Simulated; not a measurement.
# MgTi: a listed cell, distorted in several ways, part 2 of 2

Aim: see how energy, forces, stress and gap of MgTi answer to moves of single atoms, further strains and shifts, distortions that keep the symmetry, other functionals. Nothing is relaxed unless a step says so.

DFT PBEsol, scalar-relativistic, plane waves, PAW. Earlier steps stand in the parts before.

### 7 A change within a subgroup

The change: strain xx, yy, zz, yz, xz, xy = +3.0, +7.6, +1.9, +2.8, -1.6, -4.0 %; atoms moved by 0.25 Å root mean square, at most 0.25 Å.

input.yaml reads:

```yaml
crystal:
  lattice:
    - [2.9809418728, -0.1157737251, -0.0475540576]
    - [-1.5907339234, 2.7552118701, 0.0950890783]
    - [-0.086404072, 0.1496163024, 5.3587879098]
  atoms:
    - { symbol: Mg, position: [0.0997377028, 0.0498688514, 0.0] }
    - { symbol: Ti, position: [0.5669289672, 0.2834644786, 0.5] }
basis:
  ecutwfc: 420
kpoints:
  mp_grid: { grid: [14, 14, 8] }
hamiltonian:
  xc: pbesol
scf:
  occupations: { method: gaussian, width: 0.1 }
output:
  forces: true
  stress: true
  eigenvalues: true
```

The run is started by

```sh
> dft run input.yaml --threads 1 --pin off --max-ram 1331MiB --backend cpu --events-out ev --progress --plain --runs-dir out
```

What it wrote:

```text
Warning: 1 symmetry operations that the atoms keep within the bar at which the run's group was sought (crystal.symmetry.tolerance 1.0e-5, or twice it) were not taken beside the 1 unitary ones that the detection took (of a slab, those that keep its plane). If the more symmetric cell is meant, write the vectors of crystal.lattice to more decimals, or, with the positions in fractional coordinates, give it by lengths and angles (which lays the cell in the standard orientation, to which the deck's other Cartesian keys then refer), with the lengths that are meant to be equal typed equal, the angles likewise, and each angle that the symmetry fixes typed at its exact value (of a frozen-density pass: in the run whose state it reads). The detection then takes those 1 too, where the atoms keep them as a group. The lattice (crystal.lattice as typed, or as saved on a frozen-density pass laid at its state's geometry) misses each of them by more than the tolerance, the farthest off changing a squared length by the fraction 2.0e-5. The run does not impose them: its cell is that one, or, where this deck is also told that its lattice was moved onto its group, that cell laid onto the operations that were taken. If the cell is strained on purpose, what lies past the tolerance is rightly left out.
Warning: RAYON_NUM_THREADS=1 ignored (pool sized by the plan → 1); use --threads N
[... 7 set-up lines as earlier in the session ...]
Crystal: 2 atoms, lattice volume = 42.984 Å³
Basis set: ecut = 420 eV, 815 PW (Γ), exchange–correlation on 40×48×72 points (8 copies of the dense FFT grid, shifted against one another)
Bands: 15, of which v1, the nominal top of the filled ones, is band 11 counted from 1 (10 counted from 0)
[... 1 set-up line as earlier in the session ...]
Space group: P1 (ITA 1), of the structure as read, at distance tolerance 3.5e-5 Å
k-points: 788 of 1568 (time reversal used)
[... 10 set-up lines as earlier in the session ...]
SCF iter   1: F=—  HF=-4385.127912 eV  |F-HF|=—  |Δ(HF+E_count)|=         —  Δρ=3.76e-3  dr2=4.43e-3  ethr=1.77e-3  ⟨swp⟩=4.9  Hψ=53079  notcnv=0
preconditioner: auto → none  [metal: Δε(μ)=0.002 eV  Ē_g=3.263 eV  σ=0.100 eV  W_gap=0.01  n_scr=8 (ndim 8)  ℏωp=13.9 eV  f_vac=0.000  D(μ)=2.82/eV (n_scr^D=34)  sad-step TF]
SCF iter   2: F=—  HF=-4385.126065 eV  |F-HF|=—  |Δ(HF+E_count)|=   1.85e-3  Δρ=1.98e-3  dr2=2.02e-3  ethr=2.01e-5  ⟨swp⟩=1.9  Hψ=22187  notcnv=0
SCF iter   3: F=—  HF=-4385.125679 eV  |F-HF|=—  |Δ(HF+E_count)|=   3.86e-4  Δρ=5.05e-4  dr2=2.60e-4  ethr=9.17e-6  ⟨swp⟩=2.0  Hψ=19581  notcnv=0
SCF iter   4: F=—  HF=-4385.125635 eV  |F-HF|=—  |Δ(HF+E_count)|=   4.32e-5  Δρ=2.54e-4  dr2=8.30e-5  ethr=1.18e-6  ⟨swp⟩=2.3  Hψ=16117  notcnv=0
SCF iter   5: F=—  HF=-4385.125646 eV  |F-HF|=—  |Δ(HF+E_count)|=   1.03e-5  Δρ=6.97e-5  dr2=4.45e-6  ethr=3.77e-7  ⟨swp⟩=2.0  Hψ=13072  notcnv=0
SCF iter   6: F=—  HF=-4385.125645 eV  |F-HF|=—  |Δ(HF+E_count)|=   7.28e-7  Δρ=2.09e-5  dr2=2.97e-7  ethr=2.02e-8  ⟨swp⟩=2.2  Hψ=15407  notcnv=0
SCF iter   7: F=-4385.125645 eV  HF=-4385.125645 eV  |F-HF|=9.82e-9  |Δ(HF+E_count)|=   6.01e-8  Δρ=4.10e-6  dr2=1.35e-8  ethr=4.55e-10  ⟨swp⟩=4.6  Hψ=43593  notcnv=0
SCF 1 converged in 7 iterations: F = -4385.125645 eV  dr2 = 1.35e-8
SCF converged after 7 iterations
Free energy (F): -4385.125645 eV
Harris-Foulkes:  -4385.125645 eV  (|F-HF|=9.82e-9)
Internal energy: -4385.111530 eV  (E = F + TS)
E sigma→0 (E₀):  -4385.118588 eV
Entropy (-TS):   -0.014115 eV (-7.057 meV/atom)
Fermi energy:    7.951051 eV
--- Per-component energies (eV) ---
  E_band       = -548.972107
  E_kinetic    = 343.814201
  E_local      = -2554.708713  (includes V_loc(G=0)·N_el)
  E_nonlocal   = 106.814776
  E_hartree    = 953.853744
  E_xc         = -123.141877
  E_vxc        = -155.723600  (∫ρ·V_xc dr)
  E_paw        = -1303.555778  (= ΣΔE_a)
  E_vpaw       = -196.875112  (= ΣTr[D̂ρ^β])
  E_aug_tail   = 0.000114  (compensation charges beyond the density's cutoff)
  E_ewald      = -1808.386245
  E_core_change = 0.198247  (= ΣΔE_core)
  E_smearing   = -0.014115  (= −TS)
  E_closure    = -0.000000  (closes the sum)
  Σ components = -4385.125645   (vs F -4385.125645, Δ=0.00e0)
--- Forces (eV/Å), atoms counted from 1 ---
  atom   1  Mg    -0.48451576    -0.27972877    -0.00007598
  atom   2  Ti     0.48452023     0.27973111     0.00009786
  max |Σ_I F_I| component: 2.19e-5 eV/Å
--- Stress (GPa, compression-positive) ---
       -7.303664       3.602875      -0.327298
        3.602875     -11.463563       0.567097
       -0.327298       0.567098      -2.097646
  P = ⅓ Tr σ = -6.9550 GPa (-69.550 kbar)
--- Band table (eV; the first three rows and the last of 788) ---
  k-point 0: bands = ["-67.1306", "-48.7530", "-34.0684", "-34.0649", "-34.0431", "-25.1714", "-24.9180", "-24.8410", "1.6612", "5.9054", "6.8799", "8.5143", "9.4148", "10.0557", "10.1888"]
  k-point 1: bands = ["-67.1306", "-48.7530", "-34.0684", "-34.0649", "-34.0431", "-25.1716", "-24.9180", "-24.8410", "1.7473", "5.4588", "7.1129", "8.5141", "9.4156", "10.0526", "10.1795"]
  k-point 2: bands = ["-67.1306", "-48.7530", "-34.0684", "-34.0649", "-34.0430", "-25.1720", "-24.9180", "-24.8410", "1.9995", "4.6793", "7.3580", "8.5137", "9.4172", "10.0450", "10.1704"]
  k-point 787: bands = ["-67.1270", "-48.7103", "-34.1089", "-34.0731", "-34.0378", "-25.2126", "-25.1266", "-24.9201", "6.1156", "6.5155", "7.5836", "8.5171", "8.7008", "9.7491", "10.6612"]
```

Run time: 84 s. Hardware: 1 thread of an x86-64 CPU, shared host; peak memory 0.81 GiB.

### 8 Another functional, on a distorted cell: LDA

The change: strain xx, yy, zz, yz, xz, xy = +2.0, +2.0, +8.0, +0.0, +0.0, +0.0 %.

input.yaml reads:

```yaml
crystal:
  lattice:
    - [2.952432593, 0.0, 0.0]
    - [-1.4762162965, 2.5568816285, 0.0]
    - [0.0, 0.0, 5.6800028045]
  atoms:
    - { symbol: Mg, position: [0.0, 0.0, 0.0] }
    - { symbol: Ti, position: [0.66666667, 0.33333333, 0.5] }
basis:
  ecutwfc: 420
kpoints:
  mp_grid: { grid: [18, 18, 8] }
hamiltonian:
  xc: lda
scf:
  occupations: { method: gaussian, width: 0.1 }
output:
  forces: true
  stress: true
  eigenvalues: true
  populations: true
```

The run is started by

```sh
> dft run input.yaml --threads 1 --pin off --max-ram 1331MiB --backend cpu --events-out ev --progress --plain --runs-dir out
```

What it wrote:

```text
Warning: RAYON_NUM_THREADS=1 ignored (pool sized by the plan → 1); use --threads N
[... 4 set-up lines as earlier in the session ...]
Functional definition: SPW92
  exchange = slater_x
  correlation = pw_c
Crystal: 2 atoms, lattice volume = 42.878 Å³
Basis set: ecut = 420 eV, 835 PW (Γ)
Bands: 15, of which v1, the nominal top of the filled ones, is band 11 counted from 1 (10 counted from 0)
[... 1 set-up line as earlier in the session ...]
Space group: P-6m2 (ITA 187), of the structure as read, at distance tolerance 3.5e-5 Å
k-points: 185 of 2592 (time reversal used)
[... 9 set-up lines as earlier in the session ...]
Functional: x = slater, c = lda
SCF iter   1: F=—  HF=-4351.202741 eV  |F-HF|=—  |Δ(HF+E_count)|=         —  Δρ=7.73e-3  dr2=5.66e-2  ethr=1.77e-3  ⟨swp⟩=5.0  Hψ=12701  notcnv=0
preconditioner: auto → none  [metal: Δε(μ)=0.006 eV  Ē_g=3.288 eV  σ=0.100 eV  W_gap=0.03  n_scr=4 (ndim 8)  ℏωp=13.9 eV  f_vac=0.000  D(μ)=1.90/eV (n_scr^D=22)  sad-step TF]
SCF iter   2: F=—  HF=-4351.195833 eV  |F-HF|=—  |Δ(HF+E_count)|=   6.91e-3  Δρ=5.43e-3  dr2=3.60e-2  ethr=2.57e-4  ⟨swp⟩=1.6  Hψ=4517  notcnv=0
SCF iter   3: F=—  HF=-4351.191246 eV  |F-HF|=—  |Δ(HF+E_count)|=   4.59e-3  Δρ=1.01e-3  dr2=1.44e-3  ethr=1.64e-4  ⟨swp⟩=2.0  Hψ=3586  notcnv=0
SCF iter   4: F=—  HF=-4351.191040 eV  |F-HF|=—  |Δ(HF+E_count)|=   2.06e-4  Δρ=4.92e-4  dr2=3.71e-4  ethr=6.54e-6  ⟨swp⟩=2.0  Hψ=3472  notcnv=0
SCF iter   5: F=—  HF=-4351.190980 eV  |F-HF|=—  |Δ(HF+E_count)|=   5.97e-5  Δρ=1.54e-4  dr2=3.91e-5  ethr=1.69e-6  ⟨swp⟩=1.1  Hψ=2808  notcnv=0
SCF iter   6: F=—  HF=-4351.190977 eV  |F-HF|=—  |Δ(HF+E_count)|=   2.94e-6  Δρ=4.45e-5  dr2=2.96e-6  ethr=1.78e-7  ⟨swp⟩=1.4  Hψ=2911  notcnv=0
SCF iter   7: F=-4351.190977 eV  HF=-4351.190977 eV  |F-HF|=6.30e-8  |Δ(HF+E_count)|=   3.54e-7  Δρ=6.49e-6  dr2=7.42e-8  ethr=4.55e-10  ⟨swp⟩=3.7  Hψ=11090  notcnv=0
SCF 1 converged in 7 iterations: F = -4351.190977 eV  dr2 = 7.42e-8
SCF converged after 7 iterations
Free energy (F): -4351.190977 eV
Harris-Foulkes:  -4351.190977 eV  (|F-HF|=6.30e-8)
Internal energy: -4351.181107 eV  (E = F + TS)
E sigma→0 (E₀):  -4351.186042 eV
Entropy (-TS):   -0.009870 eV (-4.935 meV/atom)
Fermi energy:    7.860036 eV
--- Per-component energies (eV) ---
  E_band       = -550.771606
  E_kinetic    = 344.385701
  E_local      = -2562.354262  (includes V_loc(G=0)·N_el)
  E_nonlocal   = 109.595088
  E_hartree    = 956.877483
  E_xc         = -123.143283
  E_vxc        = -156.054003  (∫ρ·V_xc dr)
  E_paw        = -1270.149084  (= ΣΔE_a)
  E_vpaw       = -200.095193  (= ΣTr[D̂ρ^β])
  E_aug_tail   = 0.000099  (compensation charges beyond the density's cutoff)
  E_ewald      = -1806.869279
  E_core_change = 0.476430  (= ΣΔE_core)
  E_smearing   = -0.009870  (= −TS)
  E_closure    = 0.000000  (closes the sum)
  Σ components = -4351.190977   (vs F -4351.190977, Δ=0.00e0)
--- Forces (eV/Å), atoms counted from 1 ---
  atom   1  Mg    -0.00000000     0.00000000     0.00000000
  atom   2  Ti     0.00000000     0.00000000     0.00000000
  max |Σ_I F_I| component: 4.63e-18 eV/Å
--- Stress (GPa, compression-positive) ---
       -8.211290      -0.000000       0.000000
       -0.000000      -8.211290       0.000000
        0.000000       0.000000     -12.698359
  P = ⅓ Tr σ = -9.7070 GPa (-97.070 kbar)
--- Band table (eV; the first three rows and the last of 185) ---
  k-point 0: bands = ["-67.0120", "-48.4868", "-34.4280", "-34.4280", "-34.3983", "-25.1212", "-24.7449", "-24.7449", "1.5143", "5.3628", "6.3842", "8.8497", "8.8497", "9.7898", "10.1770"]
  k-point 1: bands = ["-67.0120", "-48.4868", "-34.4280", "-34.4280", "-34.3983", "-25.1212", "-24.7449", "-24.7449", "1.5874", "4.9594", "6.6375", "8.8498", "8.8498", "10.0340", "10.1760"]
  k-point 2: bands = ["-67.0120", "-48.4868", "-34.4280", "-34.4280", "-34.3983", "-25.1214", "-24.7449", "-24.7449", "1.7994", "4.2659", "6.9325", "8.8499", "8.8499", "10.1737", "10.1737"]
  k-point 184: bands = ["-67.0050", "-48.4088", "-34.4694", "-34.4692", "-34.3896", "-25.0535", "-25.0532", "-25.0473", "7.4672", "7.6202", "7.6746", "7.7938", "8.9649", "9.0602", "10.6987"]
--- Löwdin populations: 2 sites ---
  site symbol       q [e]
     0     Mg      9.2359
     1     Ti     12.1819
  spilling = 0.026465 (of n_electrons = 22.000000)
```

Wall time 27 s (1 thread of an x86-64 CPU, shared host); peak memory 0.42 GiB.

By site:

```csv
atom,Löwdin electrons
Mg1,9.24
Ti2,12.18
```

The Löwdin counts miss 0.58 of the 22 electrons, which the atomic orbitals do not span, so they are no charges.

### 9 A distortion that keeps the symmetry

The change: strain xx, yy, zz, yz, xz, xy = -1.7, -1.7, +1.3, +0.0, +0.0, +0.0 %.

input.yaml reads:

```yaml
crystal:
  lattice:
    - [2.8460365397, 0.0, 0.0]
    - [-1.4230182698, 2.4647399435, 0.0]
    - [0.0, 0.0, 5.3289172385]
  atoms:
    - { symbol: Mg, position: [0.0, 0.0, 0.0] }
    - { symbol: Ti, position: [0.66666667, 0.33333333, 0.5] }
basis:
  ecutwfc: 420
kpoints:
  mp_grid: { grid: [18, 18, 8] }
hamiltonian:
  xc: pbesol
scf:
  occupations: { method: gaussian, width: 0.1 }
output:
  forces: true
  stress: true
  eigenvalues: true
```

The run is started by

```sh
> dft run input.yaml --threads 1 --pin off --max-ram 1331MiB --backend cpu --events-out ev --progress --plain --runs-dir out
```

What it wrote:

```text
Warning: RAYON_NUM_THREADS=1 ignored (pool sized by the plan → 1); use --threads N
[... 7 set-up lines as earlier in the session ...]
Crystal: 2 atoms, lattice volume = 37.381 Å³
Basis set: ecut = 420 eV, 737 PW (Γ), exchange–correlation on 40×40×72 points (8 copies of the dense FFT grid, shifted against one another)
Bands: 15, of which v1, the nominal top of the filled ones, is band 11 counted from 1 (10 counted from 0)
[... 2 set-up lines as earlier in the session ...]
k-points: 185 of 2592 (time reversal used)
[... 10 set-up lines as earlier in the session ...]
SCF iter   1: F=—  HF=-4385.488485 eV  |F-HF|=—  |Δ(HF+E_count)|=         —  Δρ=3.60e-3  dr2=1.04e-2  ethr=1.77e-3  ⟨swp⟩=5.0  Hψ=12369  notcnv=0
preconditioner: auto → none  [metal: Δε(μ)=0.001 eV  Ē_g=3.763 eV  σ=0.100 eV  W_gap=0.00  n_scr=4 (ndim 8)  ℏωp=14.9 eV  f_vac=0.000  D(μ)=1.80/eV (n_scr^D=22)  sad-step TF]
SCF iter   2: F=—  HF=-4385.486662 eV  |F-HF|=—  |Δ(HF+E_count)|=   1.82e-3  Δρ=2.57e-3  dr2=7.76e-3  ethr=4.72e-5  ⟨swp⟩=2.0  Hψ=4736  notcnv=0
SCF iter   3: F=—  HF=-4385.485650 eV  |F-HF|=—  |Δ(HF+E_count)|=   1.01e-3  Δρ=8.51e-4  dr2=1.00e-3  ethr=3.53e-5  ⟨swp⟩=2.0  Hψ=3306  notcnv=0
SCF iter   4: F=—  HF=-4385.485477 eV  |F-HF|=—  |Δ(HF+E_count)|=   1.73e-4  Δρ=2.50e-4  dr2=3.37e-5  ethr=4.56e-6  ⟨swp⟩=2.0  Hψ=3264  notcnv=0
SCF iter   5: F=—  HF=-4385.485492 eV  |F-HF|=—  |Δ(HF+E_count)|=   1.48e-5  Δρ=6.43e-5  dr2=1.81e-6  ethr=1.53e-7  ⟨swp⟩=2.1  Hψ=3386  notcnv=0
SCF iter   6: F=-4385.485492 eV  HF=-4385.485492 eV  |F-HF|=1.81e-8  |Δ(HF+E_count)|=   6.11e-8  Δρ=1.55e-5  dr2=8.50e-8  ethr=4.55e-10  ⟨swp⟩=3.6  Hψ=11318  notcnv=0
the search or the solves at the SCF's close seem to have found levels that the self-consistency loop had missed (the run counts 1). By its estimate they hold under 1e-12 electrons; where the run keeps them, the occupations were computed again with them
SCF 1 converged in 6 iterations: F = -4385.485492 eV  dr2 = 8.50e-8
SCF converged after 6 iterations
Free energy (F): -4385.485492 eV
Harris-Foulkes:  -4385.485492 eV  (|F-HF|=1.81e-8)
Internal energy: -4385.476415 eV  (E = F + TS)
E sigma→0 (E₀):  -4385.480953 eV
Entropy (-TS):   -0.009077 eV (-4.539 meV/atom)
Fermi energy:    9.559869 eV
--- Per-component energies (eV) ---
  E_band       = -511.033941
  E_kinetic    = 347.729951
  E_local      = -2423.393632  (includes V_loc(G=0)·N_el)
  E_nonlocal   = 106.696218
  E_hartree    = 906.260640
  E_xc         = -124.964796
  E_vxc        = -158.154983  (∫ρ·V_xc dr)
  E_paw        = -1303.389648  (= ΣΔE_a)
  E_vpaw       = -196.430318  (= ΣTr[D̂ρ^β])
  E_aug_tail   = 0.000112  (compensation charges beyond the density's cutoff)
  E_ewald      = -1894.613508
  E_core_change = 0.198247  (= ΣΔE_core)
  E_smearing   = -0.009077  (= −TS)
  E_closure    = 0.000000  (closes the sum)
  Σ components = -4385.485492   (vs F -4385.485492, Δ=0.00e0)
--- Forces (eV/Å), atoms counted from 1 ---
  atom   1  Mg     0.00000000    -0.00000000     0.00000000
  atom   2  Ti    -0.00000000     0.00000000    -0.00000000
  max |Σ_I F_I| component: 4.51e-17 eV/Å
--- Stress (GPa, compression-positive) ---
        1.309870      -0.000000       0.000000
       -0.000000       1.309870      -0.000000
        0.000000      -0.000000      -3.766206
  P = ⅓ Tr σ = -0.3822 GPa (-3.822 kbar)
--- Band table (eV; the first three rows and the last of 185) ---
  k-point 0: bands = ["-65.3415", "-46.8766", "-32.2634", "-32.2634", "-32.2376", "-23.3146", "-22.8555", "-22.8555", "2.7191", "7.0702", "8.0220", "10.7282", "10.7282", "12.2127", "12.3118"]
  k-point 1: bands = ["-65.3415", "-46.8766", "-32.2634", "-32.2634", "-32.2376", "-23.3148", "-22.8555", "-22.8555", "2.8051", "6.6116", "8.2996", "10.7283", "10.7283", "12.3101", "12.3101"]
  k-point 2: bands = ["-65.3415", "-46.8766", "-32.2634", "-32.2634", "-32.2375", "-23.3153", "-22.8555", "-22.8555", "3.0551", "5.8338", "8.6073", "10.7285", "10.7285", "12.3061", "12.3061"]
  k-point 184: bands = ["-65.3302", "-46.7576", "-32.3251", "-32.3247", "-32.2236", "-23.2901", "-23.2894", "-23.2053", "8.9626", "9.2363", "9.3723", "9.5038", "10.8188", "10.8387", "12.9191"]
```

Wall time 23 s (1 thread of an x86-64 CPU, shared host); peak memory 0.42 GiB.

### 10 A change within the space group

What differs from the listed cell: strain xx, yy, zz, yz, xz, xy = -0.3, -0.3, -1.8, +0.0, +0.0, +0.0 %.

input.yaml, as its differences from that of step 9:

```diff
@@ -2,5 +2,5 @@
   lattice:
-    - [2.8460365397, 0.0, 0.0]
-    - [-1.4230182698, 2.4647399435, 0.0]
-    - [0.0, 0.0, 5.3289172385]
+    - [2.8863547395, 0.0, 0.0]
+    - [-1.4431773697, 2.4996565287, 0.0]
+    - [0.0, 0.0, 5.165522563]
   atoms:
```

The run is started by

```sh
> dft run input.yaml --threads 1 --pin off --max-ram 1331MiB --backend cpu --events-out ev --progress --plain --runs-dir out
```

What it wrote:

```text
Warning: RAYON_NUM_THREADS=1 ignored (pool sized by the plan → 1); use --threads N
[... 7 set-up lines as earlier in the session ...]
Crystal: 2 atoms, lattice volume = 37.269 Å³
Basis set: ecut = 420 eV, 725 PW (Γ), exchange–correlation on 40×40×72 points (8 copies of the dense FFT grid, shifted against one another)
Bands: 15, of which v1, the nominal top of the filled ones, is band 11 counted from 1 (10 counted from 0)
[... 2 set-up lines as earlier in the session ...]
k-points: 185 of 2592 (time reversal used)
[... 10 set-up lines as earlier in the session ...]
SCF iter   1: F=—  HF=-4385.501246 eV  |F-HF|=—  |Δ(HF+E_count)|=         —  Δρ=3.67e-3  dr2=7.92e-3  ethr=1.77e-3  ⟨swp⟩=5.0  Hψ=12446  notcnv=0
preconditioner: auto → none  [metal: Δε(μ)=0.012 eV  Ē_g=3.717 eV  σ=0.100 eV  W_gap=0.07  n_scr=4 (ndim 8)  ℏωp=14.9 eV  f_vac=0.000  D(μ)=2.22/eV (n_scr^D=22)  sad-step TF]
SCF iter   2: F=—  HF=-4385.499391 eV  |F-HF|=—  |Δ(HF+E_count)|=   1.85e-3  Δρ=2.46e-3  dr2=5.68e-3  ethr=3.60e-5  ⟨swp⟩=2.0  Hψ=4920  notcnv=0
SCF iter   3: F=—  HF=-4385.498501 eV  |F-HF|=—  |Δ(HF+E_count)|=   8.90e-4  Δρ=6.91e-4  dr2=5.89e-4  ethr=2.58e-5  ⟨swp⟩=2.0  Hψ=3339  notcnv=0
SCF iter   4: F=—  HF=-4385.498410 eV  |F-HF|=—  |Δ(HF+E_count)|=   9.13e-5  Δρ=2.86e-4  dr2=7.33e-5  ethr=2.68e-6  ⟨swp⟩=2.0  Hψ=3311  notcnv=0
SCF iter   5: F=—  HF=-4385.498389 eV  |F-HF|=—  |Δ(HF+E_count)|=   2.10e-5  Δρ=6.52e-5  dr2=4.03e-6  ethr=3.33e-7  ⟨swp⟩=1.8  Hψ=3180  notcnv=0
SCF iter   6: F=—  HF=-4385.498389 eV  |F-HF|=—  |Δ(HF+E_count)|=   4.02e-7  Δρ=1.61e-5  dr2=1.86e-7  ethr=1.83e-8  ⟨swp⟩=2.0  Hψ=3309  notcnv=0
SCF iter   7: F=-4385.498389 eV  HF=-4385.498389 eV  |F-HF|=3.66e-9  |Δ(HF+E_count)|=   1.65e-8  Δρ=2.39e-6  dr2=5.22e-9  ethr=4.55e-10  ⟨swp⟩=4.3  Hψ=9454  notcnv=0
SCF 1 converged in 7 iterations: F = -4385.498389 eV  dr2 = 5.22e-9
SCF converged after 7 iterations
Free energy (F): -4385.498389 eV
Harris-Foulkes:  -4385.498389 eV  (|F-HF|=3.66e-9)
Internal energy: -4385.487380 eV  (E = F + TS)
E sigma→0 (E₀):  -4385.492884 eV
Entropy (-TS):   -0.011009 eV (-5.504 meV/atom)
Fermi energy:    9.554577 eV
--- Per-component energies (eV) ---
  E_band       = -509.974816
  E_kinetic    = 347.554383
  E_local      = -2412.500618  (includes V_loc(G=0)·N_el)
  E_nonlocal   = 106.620116
  E_hartree    = 901.382873
  E_xc         = -124.940122
  E_vxc        = -158.120344  (∫ρ·V_xc dr)
  E_paw        = -1303.314572  (= ΣΔE_a)
  E_vpaw       = -196.293924  (= ΣTr[D̂ρ^β])
  E_aug_tail   = 0.000104  (compensation charges beyond the density's cutoff)
  E_ewald      = -1900.487790
  E_core_change = 0.198247  (= ΣΔE_core)
  E_smearing   = -0.011009  (= −TS)
  E_closure    = -0.000000  (closes the sum)
  Σ components = -4385.498389   (vs F -4385.498389, Δ=0.00e0)
--- Forces (eV/Å), atoms counted from 1 ---
  atom   1  Mg     0.00000000     0.00000000     0.00000000
  atom   2  Ti     0.00000000     0.00000000     0.00000000
  max |Σ_I F_I| component: 2.95e-17 eV/Å
--- Stress (GPa, compression-positive) ---
       -0.784132      -0.000000       0.000000
       -0.000000      -0.784132       0.000000
        0.000000       0.000000       0.581949
  P = ⅓ Tr σ = -0.3288 GPa (-3.288 kbar)
--- Band table (eV; the first three rows and the last of 185) ---
  k-point 0: bands = ["-65.2335", "-46.8712", "-32.1605", "-32.1605", "-32.1337", "-23.3080", "-22.8930", "-22.8930", "2.7563", "7.2771", "8.3080", "10.7296", "10.7296", "12.2124", "12.2124"]
  k-point 1: bands = ["-65.2335", "-46.8712", "-32.1605", "-32.1605", "-32.1337", "-23.3083", "-22.8930", "-22.8930", "2.8496", "6.8197", "8.5568", "10.7297", "10.7297", "12.2098", "12.2098"]
  k-point 2: bands = ["-65.2335", "-46.8712", "-32.1605", "-32.1605", "-32.1335", "-23.3090", "-22.8930", "-22.8930", "3.1218", "6.0108", "8.8342", "10.7301", "10.7301", "12.2035", "12.2035"]
  k-point 184: bands = ["-65.2241", "-46.7702", "-32.2142", "-32.2137", "-32.1215", "-23.2752", "-23.2743", "-23.2130", "8.8881", "9.1668", "9.3412", "9.5044", "10.7864", "10.7972", "13.1440"]
```

Run time: 17 s. Hardware: 1 thread of an x86-64 CPU, shared host; peak memory 0.42 GiB.

### 11 Results

The summary covers parts 1 to 2.

| step | case | energy (meV/atom) | pressure (GPa) | largest force (eV/Å) | gap on the mesh (eV) |
| --- | --- | --- | --- | --- | --- |
| 2 | a change within the space group | +0.0 | 8.2 | 0.00 | 0.00 |
| 3 | one atom moved | -47.3* | -1.7 | 0.31 | 0.00 |
| 4 | a distortion that keeps the symmetry | -34.6 | 5.5 | 0.00 | 0.00 |
| 7 | a change within a subgroup | +130.3* | -7.0 | 0.56 | 0.00 |
| 8 | another functional, on a distorted cell: LDA | n/a | -9.7 | 0.00 | 0.00 |
| 9 | a distortion that keeps the symmetry | -50.8 | -0.4 | 0.00 | 0.00 |
| 10 | a change within the space group | -56.8 | -0.3 | 0.00 | 0.00 |

Energies are counted from step 2, with the smearing taken to zero; a star marks another k mesh, which can shift energies by itself, so starred rows don't rank against the others. Other atoms or functionals have another zero of energy (n/a). A gap of 0.00 means none on the mesh at this level.

What this shows: Among the distorted cells of the listed formula and level the largest force, 0.56 eV/Å, comes in step 7, shared by 2 atoms. The pressure is 8.2 GPa in the smallest cell and -7.0 GPa in the largest; between them shape and moved atoms count too. The distorted cells of the listed formula and level show no gap on the mesh.
